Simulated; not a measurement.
# Bi2Te3: the structure under pressure, part 2 of 4

The task, for Bi2Te3: follow the structure under pressure; the runs are relaxing cell and atoms and phonons.

DFT PBE+D3(BJ), spin-orbit coupling, plane waves, PAW.

## 3. Cell and atoms relaxed at 1 GPa

It takes the final geometry of step 2.

Contents of input.yaml:

```yaml
crystal:
  lattice:
    - [2.2015610208, 1.271071848, 10.0070699475]
    - [-2.2015610208, 1.271071848, 10.0070699475]
    - [0.0, -2.5421436961, 10.0070699475]
  atoms:
    - { symbol: Bi, position: [0.400951304, 0.400951304, 0.400951304] }
    - { symbol: Bi, position: [0.599048696, 0.599048696, 0.599048696] }
    - { symbol: Te, position: [0.0, 0.0, 0.0] }
    - { symbol: Te, position: [0.2073414284, 0.2073414284, 0.2073414284] }
    - { symbol: Te, position: [0.7926585716, 0.7926585716, 0.7926585716] }
scf:
  occupations: { method: gaussian, width: 0.02 }
output:
  forces: true
  stress: true
  eigenvalues: true
hamiltonian:
  xc: pbe
  dispersion: d3bj
magnetization:
  noncollinear: true
  spin_orbit: true
basis:
  ecutwfc: 420
kpoints:
  mp_grid: { grid: [8, 8, 8] }
relax:
  f_tol: 0.002
  max_steps: 60
  cell: { stress_tol: 0.01, p_target: 1 }
```

Command:

```console
dft run input.yaml --threads 4 --pin off --max-ram 10240MiB --backend cpu --events-out ev --progress --plain --runs-dir out
```

The program printed:

```text
Warning: RAYON_NUM_THREADS=4 ignored (pool sized by the plan → 4); use --threads N
basis.fft_grid_basis auto: the FFT boxes are laid along the combinations [[1, 0, -1], [0, 1, -1], [0, 0, 1]] of the cell's own vectors, 4.403, 4.403 and 10.325 Å long. The dense box has 30×30×72 points. Along the cell's own vectors, as sized, it would have 72×72×72, 5.76 times as many. Of the 12 symmetry operations that the crystal satisfies within crystal.symmetry.tolerance (time reversal apart; of a slab, those that keep its plane) the dense box along the cell's own vectors carries 12, and the one as laid loses 8 of those. basis.fft_grid_basis: typed keeps the cell's own vectors: state it where this run's energies or levels are differenced outside the engine with another run's, or held beside a run that keeps those vectors.
Engine: dft, aarch64-unknown-linux-gnu
Pseudopotentials: kind: paw_fr
Pseudopotential: Bi, paw_fr, valence charge 15, recommended cutoff 420 eV (normal), Bi.paw#standard-fr
Pseudopotential: Te, paw_fr, valence charge 16, recommended cutoff 420 eV (normal), Te.paw#standard-fr
Functional definition: PBE
  parameter kappa = 0.804
  parameter beta = 0.06672455060314922
  exchange = pbe_x(kappa = kappa, mu = beta*pi^2/3)
  correlation = pbe_c(beta = beta)
non-collinear run that drives no moment, with spin-orbit: no starting moment large enough to seed its density (crystal.atoms[].spin), no starting occupations that ask for one, no magnetisation constraint and no magnetic field, so the semilocal B_xc is pinned to zero
Crystal: 5 atoms, lattice volume = 168.019 Å³
Basis set: ecut = 420 eV, 3303 PW (Γ), FFT grids on a1−a3, a2−a3, a3, exchange–correlation on 60×60×144 points (8 copies of the dense FFT grid, shifted against one another)
Bands: 94, of which v1, the nominal top of the filled ones, is band 78 counted from 1 (77 counted from 0)
Symmetry: 12 space group operations + 12 with time reversal
Magnetic group: BNS 166.98 (UNI 1328), of the structure as read, at distance tolerance 5.5e-5 Å
k-points: 65 of 512
Projection manifold: j_resolved (fully-relativistic pseudo-atomic orbitals)
Non-local potential: Bi, projectors of the file, l = 0: 2, l = 1: 4, l = 2: 4, l = 3: 4
Non-local potential: Te, projectors of the file, l = 0: 2, l = 1: 4, l = 2: 4, l = 3: 4
PAW form: soft (Blöchl's): semilocal exchange-correlation on the pseudo side does not see the compensation charge
PAW one-centre angular grid: Bi, 590 points (default); XC on 96 Gauss nodes
PAW one-centre angular grid: Te, 590 points (default); XC on 64 Gauss nodes
Initial density: superposition of atomic densities (chi_scale 0.1, normalization cell, long waves kept (reshape's long-wave potential 0.06 eV rms))
Initial wavefunctions: pseudopotential atomic-orbital guess
Functional: x = pbe(κ = 0.804, μ = 0.2195149727645171), c = pbe(β = 0.06672455060314922)
SCF iter   1: F=—  HF=-45827.995425 eV  |F-HF|=—  |Δ(HF+E_count)|=         —  Δρ=1.32e-2  dr2=5.13e-1  dr2_m=0.00e0 (ungated)  ethr=3.10e-3  |M|=0.00e0 ∫|m|=0.00e0 μB  |m|>n=0.0e0 m-floor=0.0e0 τ_xc=0.0e0  β_m=0.30  ⟨swp⟩=7.8  Hψ=14617  notcnv=0  defer=168
preconditioner: auto → Resta (q_TF=auto, 2.401 Å⁻¹)  ε∞=4.2  [insulator: Δε(μ)=0.119 eV  Ē_g=8.456 eV  σ=0.020 eV  W_gap=1.00  n_scr=42 (ndim 8)  ℏωp=15.2 eV  f_vac=0.004  D(μ)=0.00/eV (n_scr^D=0)  ε∞_Penn≈4.2]
spin=Noncollinear: Resta preconditioning applied to the charge; magnetization (m_x, m_y, m_z) channels mix plain (no charge-response kernel on spin).
SCF iter   2: F=—  HF=-45827.948554 eV  |F-HF|=—  |Δ(HF+E_count)|=   4.69e-2  Δρ=9.54e-3  dr2=1.95e-1  dr2_m=0.00e0 (ungated)  ethr=6.57e-4  |M|=0.00e0 ∫|m|=0.00e0 μB  |m|>n=0.0e0 m-floor=0.0e0 τ_xc=0.0e0  β_m=0.56  ⟨swp⟩=2.0  Hψ=3758  notcnv=0  defer=626
SCF iter   3: F=—  HF=-45827.936319 eV  |F-HF|=—  |Δ(HF+E_count)|=   1.22e-2  Δρ=3.18e-3  dr2=3.56e-2  dr2_m=0.00e0 (ungated)  ethr=2.50e-4  |M|=0.00e0 ∫|m|=0.00e0 μB  |m|>n=0.0e0 m-floor=0.0e0 τ_xc=0.0e0  β_m=0.58  ⟨swp⟩=2.8  Hψ=3628  notcnv=0  defer=642
SCF iter   4: F=—  HF=-45827.936936 eV  |F-HF|=—  |Δ(HF+E_count)|=   6.17e-4  Δρ=1.10e-3  dr2=2.66e-3  dr2_m=0.00e0 (ungated)  ethr=4.56e-5  |M|=0.00e0 ∫|m|=0.00e0 μB  |m|>n=0.0e0 m-floor=0.0e0 τ_xc=0.0e0  β_m=0.71  ⟨swp⟩=2.8  Hψ=3383  notcnv=0  defer=642
SCF iter   5: F=—  HF=-45827.937959 eV  |F-HF|=—  |Δ(HF+E_count)|=   1.02e-3  Δρ=2.75e-4  dr2=1.90e-4  dr2_m=0.00e0 (ungated)  ethr=3.41e-6  |M|=0.00e0 ∫|m|=0.00e0 μB  |m|>n=0.0e0 m-floor=0.0e0 τ_xc=0.0e0  β_m=0.77  ⟨swp⟩=2.0  Hψ=3466  notcnv=0  defer=642
SCF iter   6: F=—  HF=-45827.938105 eV  |F-HF|=—  |Δ(HF+E_count)|=   1.46e-4  Δρ=9.77e-5  dr2=2.45e-5  dr2_m=0.00e0 (ungated)  ethr=2.43e-7  |M|=0.00e0 ∫|m|=0.00e0 μB  |m|>n=0.0e0 m-floor=0.0e0 τ_xc=0.0e0  β_m=0.88  ⟨swp⟩=2.3  Hψ=4174  notcnv=0  defer=642
SCF iter   7: F=—  HF=-45827.938257 eV  |F-HF|=—  |Δ(HF+E_count)|=   1.52e-4  Δρ=2.38e-5  dr2=1.24e-6  dr2_m=0.00e0 (ungated)  ethr=3.14e-8  |M|=0.00e0 ∫|m|=0.00e0 μB  |m|>n=0.0e0 m-floor=0.0e0 τ_xc=0.0e0  β_m=0.94  ⟨swp⟩=2.0  Hψ=4168  notcnv=0  defer=642
SCF iter   8: F=-45827.938259 eV  HF=-45827.938259 eV  |F-HF|=4.72e-8  |Δ(HF+E_count)|=   2.08e-6  Δρ=5.12e-6  dr2=4.25e-8  dr2_m=0.00e0 (ungated)  ethr=1.28e-10  |M|=0.00e0 ∫|m|=0.00e0 μB  |m|>n=0.0e0 m-floor=0.0e0 τ_xc=0.0e0  ⟨swp⟩=11.9  Hψ=18483  notcnv=0
SCF 1 converged in 8 iterations: F = -45827.938259 eV  dr2 = 4.25e-8
relax step   1: F+E_penalty+E_count = -45827.93825923 eV  Δ(F+E_penalty+E_count) = +0.000e0 eV  max|allowed force component| = 3.906e-5 eV/Å  Δτ_max = 0.0000 Å  P = +0.000 GPa  Ω = 168.019 Å³  (8 SCF iters, dr2 threshold 1.00e-7 eV, accepted)
[... 15 lines left out ...]
relax step   2: F+E_penalty+E_count = -45827.91249738 eV  Δ(F+E_penalty+E_count) = +2.576e-2 eV  max|allowed force component| = 1.227e-1 eV/Å  Δτ_max = 0.0079 Å  P = +1.678 GPa  Ω = 162.561 Å³  energy of the carried Pulay correction = +9.822e-4 eV  (6 SCF iters, dr2 threshold 5.00e-7 eV, accepted)
[... 12 lines left out ...]
relax step   3: F+E_penalty+E_count = -45827.92789500 eV  Δ(F+E_penalty+E_count) = -1.540e-2 eV  max|allowed force component| = 1.224e-2 eV/Å  Δτ_max = 0.0129 Å  P = +0.980 GPa  Ω = 164.276 Å³  energy of the carried Pulay correction = +6.701e-4 eV  (5 SCF iters, dr2 threshold 5.00e-7 eV, accepted)
[... 11 lines left out ...]
relax step   4: F+E_penalty+E_count = -45827.92750018 eV  Δ(F+E_penalty+E_count) = +3.948e-4 eV  max|allowed force component| = 4.744e-3 eV/Å  Δτ_max = 0.0035 Å  P = +0.991 GPa  Ω = 164.186 Å³  energy of the carried Pulay correction = +6.866e-4 eV  (5 SCF iters, dr2 threshold 1.57e-8 eV, accepted)
[... 11 lines left out ...]
relax step   5: F+E_penalty+E_count = -45827.92716412 eV  Δ(F+E_penalty+E_count) = +3.361e-4 eV  max|allowed force component| = 1.114e-3 eV/Å  Δτ_max = 0.0018 Å  P = +1.000 GPa  Ω = 164.126 Å³  energy of the carried Pulay correction = +6.974e-4 eV  (5 SCF iters, dr2 threshold 2.49e-9 eV, accepted)
[... 13 lines left out ...]
relax step   6: F+E_penalty+E_count = -45827.92644745 eV  Δ(F+E_penalty+E_count) = +7.167e-4 eV  max|allowed force component| = 1.108e-3 eV/Å  Δτ_max = 0.0000 Å  P = +1.001 GPa  Ω = 164.126 Å³  stress off target by 1.56e-3 GPa  SCF on the basis re-selected at this cell (its energy is not comparable with the rows above)  (8 SCF iters)
basis re-selected at this cell: Δ(F+E_penalty+E_count) = +7.167e-4 eV, ΔP = +0.001 GPa vs the last step (what re-selecting the basis moved, of the pressure what is left beyond the Pulay correction that the steps carried, after the strain that the cell walked since its last selection, with what the two solves' SCF thresholds leave and, on support functions, any second-order correction that the steps lacked; it is no measure of the basis error at this ecutwfc). This SCF's stress stands 1.56e-3 GPa from its target on what of the cell is left free (relax.cell.stress_tol is 1.00e-2 GPa) and its largest allowed force component is 1.11e-3 eV/Å (relax.f_tol is 2.00e-3 eV/Å): within both
SCF converged after 8 iterations
Magnetization: |M| = 0.0000 μB,  M = (+0.0000, +0.0000, +0.0000) μB
Absolute magnetization: 0.0000 μB (∫|m|)
  site 0: m = (+0.0000, +0.0000, +0.0000) μB, |m| = 0.0000 μB  (R = 1.27 Å)
  site 1: m = (+0.0000, +0.0000, +0.0000) μB, |m| = 0.0000 μB  (R = 1.27 Å)
  site 2: m = (+0.0000, +0.0000, +0.0000) μB, |m| = 0.0000 μB  (R = 1.33 Å)
  site 3: m = (+0.0000, +0.0000, +0.0000) μB, |m| = 0.0000 μB  (R = 1.27 Å)
  site 4: m = (+0.0000, +0.0000, +0.0000) μB, |m| = 0.0000 μB  (R = 1.27 Å)
Free energy (F): -45827.926447 eV
Harris-Foulkes:  -45827.926447 eV  (|F-HF|=3.64e-11)
Internal energy: -45827.926447 eV  (E = F + TS)
E sigma→0 (E₀):  -45827.926447 eV
Entropy (-TS):   -0.000001 eV (-0.000 meV/atom)
Fermi energy:    9.668922 eV
--- Per-component energies (eV) ---
  E_band       = -952.678939
  E_kinetic    = 1150.069288
  E_local      = -6681.067712  (includes V_loc(G=0)·N_el)
  E_nonlocal   = 194.245556
  E_hartree    = 3350.933964
  E_xc         = -678.695904
  E_vxc        = -604.154659  (∫ρ·V_xc dr)
  E_paw        = -35406.515031  (= ΣΔE_a)
  E_vpaw       = -1713.638047  (= ΣTr[D̂ρ^β])
  E_aug_tail   = -0.001281  (compensation charges beyond the density's cutoff)
  E_ewald      = -7754.582251
  E_disp       = -2.313075  (pairwise vdW)
  E_smearing   = -0.000001  (= −TS)
  E_closure    = 0.000000  (closes the sum)
  Σ components = -45827.926447   (vs F -45827.926447, Δ=0.00e0)
--- Forces (eV/Å), atoms counted from 1 ---
  atom   1  Bi     0.00000000    -0.00000000     0.00110784
  atom   2  Bi    -0.00000000     0.00000000    -0.00110784
  atom   3  Te    -0.00000000     0.00000000    -0.00000000
  atom   4  Te     0.00000000    -0.00000000     0.00036176
  atom   5  Te     0.00000000     0.00000000    -0.00036176
  max |Σ_I F_I| component: 1.16e-18 eV/Å
--- Stress (GPa, compression-positive) ---
        1.001563       0.000000       0.000000
        0.000000       1.001563       0.000000
        0.000000       0.000000       0.998712
  P = ⅓ Tr σ = 1.0006 GPa (10.006 kbar)
--- Band table (eV; the first three rows and the last of 65) ---
  k-point 0: bands = ["-27.9343", "-27.9343", "-27.9299", "-27.9299", "-27.9179", "-27.9179", "-27.9153", "-27.9153", "-27.6760", "-27.6760", "-27.6464", "-27.6464", "-26.4701", "-26.4701", "-26.4679", "-26.4679", "-26.4671", "-26.4671", "-26.4573", "-26.4573", "-26.4481", "-26.4481", "-26.4480", "-26.4480", "-26.2136", "-26.2136", "-26.2019", "-26.2019", "-26.1751", "-26.1751", "-14.8390", "-14.8390", "-14.8385", "-14.8385", "-14.8336", "-14.8336", "-14.8330", "-14.8330", "-11.8616", "-11.8616", "-11.8599", "-11.8599", "-11.8510", "-11.8510", "-11.8507", "-11.8507", "-11.8475", "-11.8475", "-11.8456", "-11.8456", "-3.6088", "-3.6088", "-2.7224", "-2.7224", "-1.8632", "-1.8632", "0.9875", "0.9875", "1.3259", "1.3259", "6.9296", "6.9296", "6.9308", "6.9308", "7.8320", "7.8320", "8.1506", "8.1506", "8.2457", "8.2457", "8.4622", "8.4622", "8.5127", "8.5127", "9.0401", "9.0401", "9.1787", "9.1787", "9.9239", "9.9239", "10.6450", "10.6450", "10.6596", "10.6596", "10.9260", "10.9260", "12.3950", "12.3950", "12.5999", "12.5999", "14.5987", "14.5987", "14.9300", "14.9300"]
[... 3 lines left out ...]
--- Relaxed structure (5 steps of the walk, 5 accepted, 1 SCFs on fresh bases) ---
  F+E_penalty+E_count = -45827.92644745 eV   max|allowed force component| = 1.108e-3 eV/Å   (the final SCF, on the basis selected at the relaxed cell)
  cell:  # Å, volume = 164.1261 Å³
    - [2.1845189656260824, 1.2612326128375255, 9.928312544423838]
    - [-2.1845189656260824, 1.2612326128375255, 9.928312544423838]
    - [2.0741147248272062e-33, -2.5224652257246576, 9.928312544417537]
  atoms:
    - { symbol: Bi, position: [0.40116107276738394, 0.40116107276738394, 0.40116107276738394] }
    - { symbol: Bi, position: [0.5988389272326161, 0.5988389272326161, 0.5988389272326161] }
    - { symbol: Te, position: [1.1556652680233494e-20, 1.1556652680233646e-20, 1.1556652680751121e-20] }
    - { symbol: Te, position: [0.20647422835088197, 0.20647422835088197, 0.20647422835088197] }
    - { symbol: Te, position: [0.7935257716491181, 0.7935257716491181, 0.793525771649118] }
```

Wall time 4.9 min (4 threads of Arm Neoverse V2, shared host); peak memory 2.1 GiB.

The steps of the relaxation:

```
step  E - E(step 1) (eV/cell)  largest force component (eV/Å)  pressure (GPa)  volume (Å³)
   1                   0.0000                          0.0000            0.00       168.02
   2                   0.0258                          0.1227            1.68       162.56
   3                   0.0104                          0.0122            0.98       164.28
   4                   0.0108                          0.0047            0.99       164.19
   5                   0.0111                          0.0011            1.00       164.13
   6                   0.0118                          0.0011            1.00       164.13
```

Step 1 is the start. Step 6 repeats the geometry before it on a plane-wave basis chosen anew for that cell, so its energy need not be comparable with the rows above.

Lengths and angles in the start's conventional setting:

«Before» is this run's own start.

|  | before | after | change |
| --- | --- | --- | --- |
| a (Å) | 4.403 | 4.369 | -0.8 % |
| b (Å) | 4.403 | 4.369 | -0.8 % |
| c (Å) | 30.021 | 29.785 | -0.8 % |
| volume (Å³/atom) | 33.60 | 32.83 | -2.3 % |
| shortest distance (Å) | 3.088 | 3.075 | -0.4 % |
| space group (0.01 Å) | R-3m | R-3m | same |

Forces and stress were held to the start's 12 operations: a distortion of lower symmetry was not tested.

(Part 2 of 4 ends here.)
